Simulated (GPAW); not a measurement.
**HfTaNO3: band structure with LDA**

The system is HfTaNO3.

```
Ta Hf O N
1.0
     3.52345    0.00000    0.00000
     0.00000    3.58959    0.00000
     0.00000    0.00000    5.29425
Ta Hf O N
1 1 3 1
Direct
  0.50000 0.50000 0.76067
  0.00000 0.00000 0.23807
  0.00000 0.50000 0.05921
  0.50000 0.00000 0.43836
  0.00000 0.50000 0.57461
  0.50000 0.00000 0.92908
```

The cell comes from a database or a generator and needn't be the stable form of this composition.

| Property | Result |
| --- | --- |
| Program | GPAW 26.7.0 |
| Task | band structure |
| Functional | LDA |
| Potentials or basis | the program's PAW data sets (release 1.2.1) made for this functional |
| Cutoff | 800 eV |
| Basis | pw |
| k mesh | 5 × 5 × 4 |
| Occupations | fermi-dirac, width 0.05 eV |
| Spin | no spin polarisation |
| Maxiter | 150 |
| Band path | GXSYGZURTZ,YT,UX,SR |
| Band points | 60 |

- Pressure: -14.6 GPa
- Largest force: 0.395 eV/Å
- Band gap on the k mesh: 1.79 eV, indirect (least direct gap 1.91 eV)
- Band gap along the path: 1.79 eV, indirect (least direct gap 1.91 eV)

Forces on the atoms (eV/Å):
```
Ta   0.000  0.000  0.038
Hf   0.000  0.000 -0.032
O    0.000  0.000 -0.093
O    0.000  0.000 -0.025
O    0.000  0.000  0.395
N    0.000  0.000 -0.283
```

Stress tensor (GPa, compression positive):
```
-15.13   0.00   0.00
  0.00 -14.72   0.00
  0.00   0.00 -13.90
```

Levels at the corners of the path, in eV from the valence-band top:
```
point  band 20  band 21  band 22  band 23  band 24  band 25  band 26  band 27  band 28  band 29
    Γ    -2.82    -2.12    -1.52    -0.98    -0.17     1.79     2.57     4.11     4.48     4.83
    X    -3.08    -2.87    -2.42    -1.13    -0.87     2.04     3.07     3.60     4.63     4.88
    S    -2.66    -2.36    -1.94    -1.55    -0.84     2.44     3.85     3.86     4.08     4.47
    Y    -2.82    -2.60    -2.45    -1.87     0.00     1.92     3.39     3.97     4.33     4.53
    Γ    -2.82    -2.12    -1.52    -0.98    -0.17     1.79     2.57     4.11     4.48     4.83
    Z    -3.29    -2.49    -1.71    -1.31    -0.01     1.90     2.96     3.90     4.31     6.42
    U    -3.19    -3.02    -2.18    -1.56    -1.32     2.06     2.67     3.63     3.72     4.57
    R    -3.23    -2.85    -1.45    -1.45    -0.93     2.47     3.91     4.02     4.37     4.82
    T    -2.96    -2.93    -2.34    -1.84    -1.13     1.82     3.26     3.38     3.89     4.88
    Z    -3.29    -2.49    -1.71    -1.31    -0.01     1.90     2.96     3.90     4.31     6.42
    Y    -2.82    -2.60    -2.45    -1.87     0.00     1.92     3.39     3.97     4.33     4.53
    T    -2.96    -2.93    -2.34    -1.84    -1.13     1.82     3.26     3.38     3.89     4.88
    U    -3.19    -3.02    -2.18    -1.56    -1.32     2.06     2.67     3.63     3.72     4.57
    X    -3.08    -2.87    -2.42    -1.13    -0.87     2.04     3.07     3.60     4.63     4.88
    S    -2.66    -2.36    -1.94    -1.55    -0.84     2.44     3.85     3.86     4.08     4.47
    R    -3.23    -2.85    -1.45    -1.45    -0.93     2.47     3.91     4.02     4.37     4.82
```

It took 3 min on 1 thread of Arm Neoverse V2, on a shared host, peak memory 0.61 GiB.

Caveat: spin-orbit coupling is left out, which moves the levels of the heavy elements. Expect the measured gap to be larger: semilocal functionals such as LDA lack the derivative discontinuity.
